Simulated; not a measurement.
# Gd in [Xe] 4f7 5d1 6s2: an all-electron calculation

Wanted: eigenvalues, radial structure and energy terms of neutral gadolinium.

The numbers are computed with a radial shooting solver on a logarithmic mesh, Libxc functionals (scalar-relativistic Kohn-Sham, exchange-only PBE, spin-polarised, spherical densities, point nucleus; open shells are filled with parallel spins first), except any that are marked as measured or tabulated.

## (1) Starting point

```
element       : gadolinium (Z = 64)
charge        : 0
electrons     : 64
configuration : [Xe] 4f7 5d1 6s2
```

Outer shells as boxes (Hund's rule):

Gd
```
[Xe] core
4f [↑ ][↑ ][↑ ][↑ ][↑ ][↑ ][↑ ]
5d [↑ ][  ][  ][  ][  ]
6s [↑↓]
```

## (2) The run

Settings of this run:

```text
Z 64
configuration [Xe] 4f7 5d1 6s2
relativity scalar-relativistic
functional pbe,
spin polarised
nucleus point
c 137.035999084
```

Launch:

```bash
$ python run_ks.py task.json out
```

This one command runs every case of the session in turn.

**Question.** What will this run give?

As calculated:

```
                        quantity                     value
                    total energy       -11267.9089 hartree
exchange-correlation share of it                    2.18 %
                            −T/E                    1.0742
          highest occupied level          5d up, -2.312 eV
    most extended occupied level  6s down, <r> = 4.29 bohr
 radius at density 0.001 e/bohr³                 5.25 bohr
    maxima of the radial density                         4
         ionisation energy, NIST           6.150 (exp.) eV
```

The radial density shows 4 maxima for 6 occupied principal shells; where shells overlap, one shows as a shoulder or not at all. −T/E is 1.074: with relativity the kinetic term as defined here no longer equals −E. The top level binds by 2.312 eV, 38 % of the NIST ionisation energy of 6.150 eV; the potential of a semilocal functional falls off too fast, so its top eigenvalue is too shallow. Open shells are spherical and high-spin; term and fine-structure splittings are not resolved. Spin-orbit splitting is averaged out at the scalar-relativistic level.

**Sources of the measured values.**

From NIST: ionisation energy of Gd 6.1498 eV.

Timing: the run behind this took 0.31 s of wall time on one thread (processor not recorded).
